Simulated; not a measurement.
# Bi8Te9: field gradients as cell or settings change

More tests of how the quadrupolar parameters of Bi8Te9 respond to changes of cell, atoms or settings. Planned: ions relaxed at fixed cell; functional r2SCAN at the relaxed positions; a check of xc with width.

Computed with an electronic-structure code (DFT, PBE, plane-wave PAW, default files, scalar-relativistic, frozen cores, as far as a step names no other, unless a step's input says otherwise).

2 further runs of the same task are left out: 2 that didn't finish.

### 1 The structure to begin with

Symmetry: R-3m, No. 166, trigonal system. Conventional cell: a = 4.410 Å, b = 4.410 Å, c = 103.000 Å, α = 90.00°, β = 90.00°, γ = 120.00°. Bi (site symmetry 3m) has 3 Te at 2.96 Å as nearest neighbours. Bi (site symmetry 3m) has 3 Te at 2.70 Å as nearest neighbours. Bi (site symmetry 3m) is surrounded by 6 Te at 3.19 Å. Te (site symmetry 3m) has 3 Bi at 3.19 Å as nearest neighbours. Te (site symmetry -3m) is surrounded by 6 Bi at 3.19 Å. Around Te (site symmetry 3m) lie 3 Bi at 2.96 Å. Only part of the 9 independent sites is listed.

As a file:

```cif
data_structure
_symmetry_space_group_name_H-M 'R-3m:H'
_symmetry_Int_Tables_number 166
_cell_length_a 4.4100
_cell_length_b 4.4100
_cell_length_c 103.0000
_cell_angle_alpha 90.000
_cell_angle_beta 90.000
_cell_angle_gamma 120.000
_cell_volume 1734.78
loop_
_atom_site_label
_atom_site_type_symbol
_atom_site_symmetry_multiplicity
_atom_site_Wyckoff_symbol
_atom_site_fract_x
_atom_site_fract_y
_atom_site_fract_z
_atom_site_occupancy
Bi1 Bi 6 c 0.33333 0.66667 0.78167 1
Bi2 Bi 6 c 0.33333 0.66667 0.84367 1
Bi3 Bi 6 c 0.66667 0.33333 0.68533 1
Bi4 Bi 6 c 0.66667 0.33333 0.74333 1
Te1 Te 6 c 0.33333 0.66667 0.96267 1
Te2 Te 3 a 0.00000 0.00000 0.00000 1
Te3 Te 6 c 0.33333 0.66667 0.89967 1
Te4 Te 6 c 0.33333 0.66667 0.72867 1
Te5 Te 6 c 0.66667 0.33333 0.81433 1
```

The earlier run gave: no gap over 0.1 eV on the mesh, largest force 3.532 eV/Å, pressure 7.5 GPa.

The printed gradients, by site:

| site | atoms | first shell | V_zz (10²¹ V/m²) | η | C_Q (MHz) |
| --- | --- | --- | --- | --- | --- |
| Bi1 | 1, 2 | 3 Te at 2.96 Å | -26.3 | 0.00 | 328 (²⁰⁹Bi) |
| Bi3 | 3, 4 | 3 Te at 2.70 Å; also 3 Bi at 3.32 Å | -26.3 | 0.00 | 328 (²⁰⁹Bi) |
| Bi5 | 5, 6 | 6 Te at 3.19 Å | 7.32 | 0.00 | -91.3 (²⁰⁹Bi) |
| Bi7 | 7, 8 | 6 Te at 2.96–3.52 Å | -26.0 | 0.00 | 324 (²⁰⁹Bi) |
| Te9 | 9, 10 | 3 Bi at 3.19 Å, 3 Te at 3.60 Å | 7.58 | 0.00 | – |
| Te11 | 11 | 6 Bi at 3.19 Å | 3.58 | 0.00 | – |
| Te12 | 12, 13 | 6 Bi at 2.96–3.52 Å | -7.57 | 0.00 | – |
| Te14 | 14, 15 | 3 Bi at 2.96 Å | -9.33 | 0.00 | – |
| Te16 | 16, 17 | 3 Bi at 2.70 Å | -33.3 | 0.00 | – |

C_Q = eQV_zz/h, which is 24.18 MHz for Q = 1 b and V_zz = 10²¹ V/m²; η = (V_xx − V_yy)/V_zz. Quadrupole moments are those of Pyykkö's year-2017 table. A dash under C_Q marks elements without a common quadrupolar isotope.

### 2 Ions relaxed at fixed cell

The input, input.yaml:

```yaml
crystal:
  lattice:
    - [2.205, 1.2730573436, 34.3333333333]
    - [-2.205, 1.2730573436, 34.3333333333]
    - [0.0, -2.5461146871, 34.3333333333]
  atoms:
    - { symbol: Bi, position: [0.115, 0.115, 0.115] }
    - { symbol: Bi, position: [0.885, 0.885, 0.885] }
    - { symbol: Bi, position: [0.177, 0.177, 0.177] }
    - { symbol: Bi, position: [0.823, 0.823, 0.823] }
    - { symbol: Bi, position: [0.352, 0.352, 0.352] }
    - { symbol: Bi, position: [0.648, 0.648, 0.648] }
    - { symbol: Bi, position: [0.41, 0.41, 0.41] }
    - { symbol: Bi, position: [0.59, 0.59, 0.59] }
    - { symbol: Te, position: [0.296, 0.296, 0.296] }
    - { symbol: Te, position: [0.704, 0.704, 0.704] }
    - { symbol: Te, position: [0.0, 0.0, 0.0] }
    - { symbol: Te, position: [0.233, 0.233, 0.233] }
    - { symbol: Te, position: [0.767, 0.767, 0.767] }
    - { symbol: Te, position: [0.062, 0.062, 0.062] }
    - { symbol: Te, position: [0.938, 0.938, 0.938] }
    - { symbol: Te, position: [0.481, 0.481, 0.481] }
    - { symbol: Te, position: [0.519, 0.519, 0.519] }
kpoints:
  mp_grid: { grid: [10, 10, 10] }
scf:
  occupations: { method: fermi_dirac, width: 0.05 }
hamiltonian:
  xc: pbe
  pseudopotentials: { kind: paw, frozen_core: stored }
output:
  forces: true
  stress: true
  populations: true
  efg: { quadrupole_moments_barn: { Bi: -0.516 } }
relax:
  f_tol: 0.02
  max_steps: 60
```

Launch:

```sh
$ dft run input.yaml --threads 4 --pin off --max-ram 8192MiB --backend cpu --events-out ev --progress --plain --runs-dir out
```

What it wrote:

```text
[... 1 line left out ...]
Warning: RAYON_NUM_THREADS=4 ignored (pool sized by the plan → 4); use --threads N
basis.fft_grid_basis auto: the FFT boxes are laid along the combinations [[1, 0, -1], [0, 1, -1], [0, 0, 1]] of the cell's own vectors, 4.410, 4.410 and 34.428 Å long. The dense box has 30×30×240 points. Along the cell's own vectors, as sized, it would have 240×240×240, 64.00 times as many. Of the 12 symmetry operations that the crystal satisfies within crystal.symmetry.tolerance (time reversal apart; of a slab, those that keep its plane) the dense box along the cell's own vectors carries 12, and the one as laid loses 8 of those. basis.fft_grid_basis: typed keeps the cell's own vectors: state it where this run's energies or levels are differenced outside the engine with another run's, or held beside a run that keeps those vectors.
Te, Bi: output.efg is read without spin–orbit coupling, which moves field gradients at and beside such atoms by some per cent and up to a factor of two; PAW files take it under magnetization.noncollinear and magnetization.spin_orbit
Engine: dft, x86_64-unknown-linux-gnu
Pseudopotentials: kind: paw
Pseudopotential: Bi, paw, valence charge 15, recommended cutoff 420 eV (normal), Bi.paw
Pseudopotential: Te, paw, valence charge 16, recommended cutoff 420 eV (normal), Te.paw
Functional definition: PBE
  parameter kappa = 0.804
  parameter beta = 0.06672455060314922
  exchange = pbe_x(kappa = kappa, mu = beta*pi^2/3)
  correlation = pbe_c(beta = beta)
Crystal: 17 atoms, lattice volume = 578.261 Å³
Basis set: ecut = 420 eV, 11383 PW (Γ), FFT grids on a1−a3, a2−a3, a3, exchange–correlation on 60×60×480 points (8 copies of the dense FFT grid, shifted against one another)
Bands: 159, of which v1, the nominal top of the filled ones, is band 132 counted from 1 (131 counted from 0)
Symmetry: 12 space group operations
Space group: R-3m (ITA 166), of the structure as read, at distance tolerance 8.3e-5 Å
k-points: 116 of 1000
Non-local potential: Bi, projectors of the file, l = 0: 2, l = 1: 2, l = 2: 2, l = 3: 2
Non-local potential: Te, projectors of the file, l = 0: 2, l = 1: 2, l = 2: 2, l = 3: 2
PAW form: soft (Blöchl's): semilocal exchange-correlation on the pseudo side does not see the compensation charge
PAW one-centre angular grid: Bi, 590 points (default); XC on 64 Gauss nodes
PAW one-centre angular grid: Te, 590 points (default); XC on 64 Gauss nodes
Initial density: superposition of atomic densities (neutral atoms: chi_scale 0, normalization atom), corrected by the library's trained network
Initial wavefunctions: pseudopotential atomic-orbital guess
Functional: x = pbe(κ = 0.804, μ = 0.2195149727645171), c = pbe(β = 0.06672455060314922)
SCF iter   1: F=—  HF=-161988.755957 eV  |F-HF|=—  |Δ(HF+E_count)|=         —  Δρ=4.58e-3  dr2=1.52e1  ethr=1.77e-3  ⟨swp⟩=6.2  Hψ=73303  notcnv=0  defer=690
preconditioner: auto → LDOS  [metal: Δε(μ)=0.003 eV  Ē_g=8.566 eV  σ=0.050 eV  W_gap=0.01  n_scr=140 (ndim 8)  ℏωp=15.0 eV  f_vac=0.022  D(μ)=12.83/eV (n_scr^D=92)  β→1.0]
SCF iter   2: F=—  HF=-161988.559147 eV  |F-HF|=—  |Δ(HF+E_count)|=   1.97e-1  Δρ=2.44e-3  dr2=1.78e-1  ethr=1.77e-3  ⟨swp⟩=2.0  Hψ=22181  notcnv=0  defer=941
SCF iter   3: F=—  HF=-161988.545667 eV  |F-HF|=—  |Δ(HF+E_count)|=   1.35e-2  Δρ=1.82e-3  dr2=1.11e-1  ethr=6.75e-5  ⟨swp⟩=2.7  Hψ=34991  notcnv=0  defer=1085
SCF iter   4: F=—  HF=-161988.537354 eV  |F-HF|=—  |Δ(HF+E_count)|=   8.31e-3  Δρ=4.07e-4  dr2=1.18e-2  ethr=4.20e-5  ⟨swp⟩=2.0  Hψ=34129  notcnv=0  defer=1085
SCF iter   5: F=—  HF=-161988.536558 eV  |F-HF|=—  |Δ(HF+E_count)|=   7.96e-4  Δρ=1.09e-4  dr2=5.59e-4  ethr=4.48e-6  ⟨swp⟩=2.0  Hψ=19343  notcnv=0  defer=1085
SCF iter   6: F=—  HF=-161988.536871 eV  |F-HF|=—  |Δ(HF+E_count)|=   3.13e-4  Δρ=4.37e-5  dr2=4.53e-5  ethr=2.12e-7  ⟨swp⟩=2.0  Hψ=30240  notcnv=0  defer=1085
SCF iter   7: F=-161988.536868 eV  HF=-161988.536869 eV  |F-HF|=1.24e-6  |Δ(HF+E_count)|=   2.64e-6  Δρ=1.22e-5  dr2=2.02e-6  ethr=3.79e-9  ⟨swp⟩=5.0  Hψ=62931  notcnv=0
SCF 1 converged in 7 iterations: F = -161988.536868 eV  dr2 = 2.02e-6
relax step   1: F+E_penalty+E_count = -161988.53686752 eV  Δ(F+E_penalty+E_count) = +0.000e0 eV  max|allowed force component| = 3.510e0 eV/Å  Δτ_max = 0.0000 Å  (7 SCF iters, dr2 threshold 1.00e-5 eV, accepted)
[... from here on, the SCF cycles and remarks between the steps are left out, and one step in 2 is shown ...]
relax step   2: F+E_penalty+E_count = -161990.49534665 eV  Δ(F+E_penalty+E_count) = -1.958e0 eV  max|allowed force component| = 2.580e0 eV/Å  Δτ_max = 0.1950 Å  (6 SCF iters, dr2 threshold 1.00e-4 eV, accepted)
relax step   4: F+E_penalty+E_count = -161993.00182650 eV  Δ(F+E_penalty+E_count) = -1.262e0 eV  max|allowed force component| = 2.310e0 eV/Å  Δτ_max = 0.1967 Å  (7 SCF iters, dr2 threshold 1.00e-4 eV, accepted)
relax step   6: F+E_penalty+E_count = -161995.03105977 eV  Δ(F+E_penalty+E_count) = -8.454e-1 eV  max|allowed force component| = 1.172e0 eV/Å  Δτ_max = 0.1962 Å  (10 SCF iters, dr2 threshold 1.00e-4 eV, accepted)
relax step   8: F+E_penalty+E_count = -161995.38178682 eV  Δ(F+E_penalty+E_count) = -4.281e-2 eV  max|allowed force component| = 4.548e-1 eV/Å  Δτ_max = 0.1829 Å  (10 SCF iters, dr2 threshold 6.08e-6 eV, accepted)
relax step  10: F+E_penalty+E_count = -161995.43370354 eV  Δ(F+E_penalty+E_count) = -8.971e-4 eV  max|allowed force component| = 1.524e-2 eV/Å  Δτ_max = 0.0171 Å  (9 SCF iters, accepted)
NSCF: frozen V_eff on 116 k-points
[... 1 line left out ...]
SCF converged after 9 iterations
Free energy (F): -161995.433704 eV
Harris-Foulkes:  -161995.433704 eV  (|F-HF|=7.40e-8)
Internal energy: -161995.429766 eV  (E = F + TS)
E sigma→0 (E₀):  -161995.431735 eV
Entropy (-TS):   -0.003938 eV (-0.232 meV/atom)
Fermi energy:    9.630126 eV
--- Per-component energies (eV) ---
  E_band       = -3189.519847
  E_kinetic    = 4038.387171
  E_local      = -23785.625452  (includes V_loc(G=0)·N_el)
  E_nonlocal   = 1693.445224
  E_hartree    = 11332.289719
  E_xc         = -2332.100634
  E_vxc        = -2094.340963  (∫ρ·V_xc dr)
  E_paw        = -127263.548157  (= ΣΔE_a)
  E_vpaw       = -5705.962943  (= ΣTr[D̂ρ^β])
  E_aug_tail   = -0.005266  (compensation charges beyond the density's cutoff)
  E_ewald      = -25678.272370
  E_smearing   = -0.003938  (= −TS)
  E_closure    = 0.000000  (closes the sum)
  Σ components = -161995.433704   (vs F -161995.433704, Δ=0.00e0)
--- Forces (eV/Å), atoms counted from 1 ---
  atom   1  Bi     0.00000000    -0.00000000    -0.00499315
  atom   2  Bi     0.00000000     0.00000000     0.00499315
  atom   3  Bi     0.00000000     0.00000000     0.01524321
  atom   4  Bi     0.00000000    -0.00000000    -0.01524321
  atom   5  Bi     0.00000000    -0.00000000    -0.00145409
  atom   6  Bi    -0.00000000     0.00000000     0.00145409
  atom   7  Bi     0.00000000    -0.00000000    -0.00724420
  atom   8  Bi     0.00000000     0.00000000     0.00724420
  atom   9  Te     0.00000000    -0.00000000    -0.00693481
  atom  10  Te     0.00000000     0.00000000     0.00693481
  atom  11  Te    -0.00000000     0.00000000    -0.00000000
  atom  12  Te     0.00000000    -0.00000000    -0.00463450
  atom  13  Te     0.00000000     0.00000000     0.00463450
  atom  14  Te     0.00000000     0.00000000     0.00446057
  atom  15  Te     0.00000000    -0.00000000    -0.00446057
  atom  16  Te     0.00000000    -0.00000000    -0.00463114
  atom  17  Te     0.00000000     0.00000000     0.00463114
  max |Σ_I F_I| component: 7.81e-18 eV/Å
--- Stress (GPa, compression-positive) ---
        1.990358       0.000000       0.000000
        0.000000       1.990358      -0.000000
       -0.000000      -0.000000       1.837918
  P = ⅓ Tr σ = 1.9395 GPa (19.395 kbar)
--- PAW observables at the nuclei: V_zz in 10²¹ V/m², potentials from the cell's mean, atoms counted from 1 ---
  atom   1  Bi V_zz =    +3.034544   η = 0.0000   by run symmetry: allowed   C_q = -37.8615 MHz
            electrostatic potential = -17829.099490 V   contact ρ = none
  atom   2  Bi V_zz =    +3.034544   η = 0.0000   by run symmetry: allowed   C_q = -37.8615 MHz
            electrostatic potential = -17829.099490 V   contact ρ = none
  atom   3  Bi V_zz =    +6.221882   η = 0.0000   by run symmetry: allowed   C_q = -77.6293 MHz
            electrostatic potential = -17830.065384 V   contact ρ = none
  atom   4  Bi V_zz =    +6.221882   η = 0.0000   by run symmetry: allowed   C_q = -77.6293 MHz
            electrostatic potential = -17830.065384 V   contact ρ = none
  atom   5  Bi V_zz =    +1.759977   η = 0.0000   by run symmetry: allowed   C_q = -21.9589 MHz
            electrostatic potential = -17829.081448 V   contact ρ = none
  atom   6  Bi V_zz =    +1.759977   η = 0.0000   by run symmetry: allowed   C_q = -21.9589 MHz
            electrostatic potential = -17829.081448 V   contact ρ = none
  atom   7  Bi V_zz =    +1.308868   η = 0.0000   by run symmetry: allowed   C_q = -16.3305 MHz
            electrostatic potential = -17829.078318 V   contact ρ = none
  atom   8  Bi V_zz =    +1.308868   η = 0.0000   by run symmetry: allowed   C_q = -16.3305 MHz
            electrostatic potential = -17829.078318 V   contact ρ = none
  atom   9  Te V_zz =    -1.016916   η = 0.0000   by run symmetry: allowed
            electrostatic potential = -8649.093617 V   contact ρ = none
  atom  10  Te V_zz =    -1.016916   η = 0.0000   by run symmetry: allowed
            electrostatic potential = -8649.093617 V   contact ρ = none
  atom  11  Te V_zz =    +8.513110   η = 0.0000   by run symmetry: allowed
            electrostatic potential = -8649.274960 V   contact ρ = none
  atom  12  Te V_zz =    +8.468225   η = 0.0000   by run symmetry: allowed
            electrostatic potential = -8649.239988 V   contact ρ = none
  atom  13  Te V_zz =    +8.468225   η = 0.0000   by run symmetry: allowed
            electrostatic potential = -8649.239988 V   contact ρ = none
  atom  14  Te V_zz =    -1.233531   η = 0.0000   by run symmetry: allowed
            electrostatic potential = -8649.070069 V   contact ρ = none
  atom  15  Te V_zz =    -1.233531   η = 0.0000   by run symmetry: allowed
            electrostatic potential = -8649.070069 V   contact ρ = none
  atom  16  Te V_zz =    +0.979759   η = 0.0000   by run symmetry: allowed
            electrostatic potential = -8649.039466 V   contact ρ = none
  atom  17  Te V_zz =    +0.979759   η = 0.0000   by run symmetry: allowed
            electrostatic potential = -8649.039466 V   contact ρ = none
--- Band table (eV; the first three rows and the last of 116) ---
[... 4 lines left out ...]
--- Relaxed structure (10 steps of the walk, 10 accepted, 0 SCFs on fresh bases) ---
  F+E_penalty+E_count = -161995.43370354 eV   max|allowed force component| = 1.524e-2 eV/Å
  atoms:
    - { symbol: Bi, position: [0.11769673132508816, 0.11769673132508816, 0.11769673132508816] }
    - { symbol: Bi, position: [0.8823032686749118, 0.8823032686749118, 0.8823032686749118] }
    - { symbol: Bi, position: [0.17486569094535928, 0.17486569094535928, 0.1748656909453593] }
    - { symbol: Bi, position: [0.8251343090546408, 0.8251343090546408, 0.8251343090546409] }
    - { symbol: Bi, position: [0.3529587430032448, 0.3529587430032448, 0.35295874300324487] }
    - { symbol: Bi, position: [0.6470412569967552, 0.6470412569967552, 0.6470412569967553] }
    - { symbol: Bi, position: [0.41185342572696987, 0.41185342572696987, 0.4118534257269699] }
    - { symbol: Bi, position: [0.5881465742730301, 0.5881465742730301, 0.5881465742730301] }
    - { symbol: Te, position: [0.29698232357286664, 0.29698232357286664, 0.2969823235728667] }
    - { symbol: Te, position: [0.7030176764271334, 0.7030176764271334, 0.7030176764271335] }
    - { symbol: Te, position: [-1.426614394857843e-19, -1.426614394857843e-19, -1.4266143948800216e-19] }
    - { symbol: Te, position: [0.23510117072962108, 0.23510117072962108, 0.23510117072962114] }
    - { symbol: Te, position: [0.7648988292703788, 0.7648988292703788, 0.7648988292703789] }
    - { symbol: Te, position: [0.06183121015533847, 0.06183121015533847, 0.06183121015533848] }
    - { symbol: Te, position: [0.9381687898446613, 0.9381687898446613, 0.9381687898446616] }
    - { symbol: Te, position: [0.46793133855840535, 0.46793133855840535, 0.46793133855840535] }
    - { symbol: Te, position: [0.5320686614415947, 0.5320686614415947, 0.5320686614415948] }
--- Löwdin populations: 17 sites ---
  site symbol       q [e]
     0     Bi     14.6665
     1     Bi     14.6665
     2     Bi     14.9712
     3     Bi     14.9712
     4     Bi     14.6446
     5     Bi     14.6446
     6     Bi     14.6525
     7     Bi     14.6525
     8     Te     16.1277
     9     Te     16.1277
    10     Te     16.2843
    11     Te     16.2731
    12     Te     16.2731
    13     Te     16.1195
    14     Te     16.1195
    15     Te     16.1087
    16     Te     16.1087
  spilling = 0.002228 (of n_electrons = 264.000000)
```

It took 17 min on 4 threads of Intel Xeon 6975P-C (Granite Rapids), shared host; peak memory 7.3 GiB.

The steps of the relaxation:

```tsv
step	energy change (eV)	largest force component (eV/Å)
1	0.0000	3.510
2	-1.9585	2.580
3	-3.2032	2.275
4	-4.4650	2.310
5	-5.6487	2.022
6	-6.4942	1.172
7	-6.8021	0.302
8	-6.8449	0.455
9	-6.8959	0.033
10	-6.8968	0.015
```

Atom 17 and its like (Te) moved farthest, 1.346 Å; the mean move was 0.290 Å.

The run ends with no gap over 0.1 eV on the mesh, largest force 0.015 eV/Å, pressure 1.9 GPa.

Beside the values of step 1 (V_zz in 10²¹ V/m²):

```tsv
site	atoms	V_zz, step 1	V_zz, step 2	η, step 1	η, step 2
Bi1	1, 2	-26.3	3.03	0.00	0.00
Bi3	3, 4	-26.3	6.22	0.00	0.00
Bi5	5, 6	7.32	1.76	0.00	0.00
Bi7	7, 8	-26.0	1.31	0.00	0.00
Te9	9, 10	7.58	-1.02	0.00	0.00
Te11	11	3.58	8.51	0.00	0.00
Te12	12, 13	-7.57	8.47	0.00	0.00
Te14	14, 15	-9.33	-1.23	0.00	0.00
Te16	16, 17	-33.3	0.98	0.00	0.00
```

The printed gradients, by site:

| site | atoms | first shell | V_zz (10²¹ V/m²) | η | C_Q (MHz) |
| --- | --- | --- | --- | --- | --- |
| Bi1 | 1, 2 | 6 Te at 3.08–3.24 Å | 3.03 | 0.00 | -37.9 (²⁰⁹Bi) |
| Bi3 | 3, 4 | 3 Bi at 3.06 Å, 3 Te at 3.54 Å | 6.22 | 0.00 | -77.6 (²⁰⁹Bi) |
| Bi5 | 5, 6 | 6 Te at 3.07–3.25 Å | 1.76 | 0.00 | -22.0 (²⁰⁹Bi) |
| Bi7 | 7, 8 | 6 Te at 3.07–3.26 Å | 1.31 | 0.00 | -16.3 (²⁰⁹Bi) |
| Te9 | 9, 10 | 3 Bi at 3.07 Å, 3 Te at 3.66 Å | -1.02 | 0.00 | – |
| Te11 | 11 | 6 Bi at 3.25 Å | 8.51 | 0.00 | – |
| Te12 | 12, 13 | 6 Bi at 3.24–3.26 Å | 8.47 | 0.00 | – |
| Te14 | 14, 15 | 3 Bi at 3.07 Å, 3 Te at 3.66 Å | -1.23 | 0.00 | – |
| Te16 | 16, 17 | 6 Bi at 3.08–3.54 Å | 0.98 | 0.00 | – |

Direction of the V_zz axis (Cartesian unit vector):

```tsv
site	atom	x	y	z
Bi1	1	0.00	0.00	1.00
Bi3	3	0.00	0.00	1.00
Bi5	5	0.00	0.00	1.00
Bi7	7	0.00	0.00	1.00
Te9	9	0.00	0.00	1.00
Te11	11	0.00	0.00	1.00
Te12	12	0.00	0.00	1.00
Te14	14	0.00	0.00	1.00
Te16	16	0.00	0.00	1.00
```

With rigid cores the core electrons don't respond to the crystal's field.

[end of part 1 of 3]
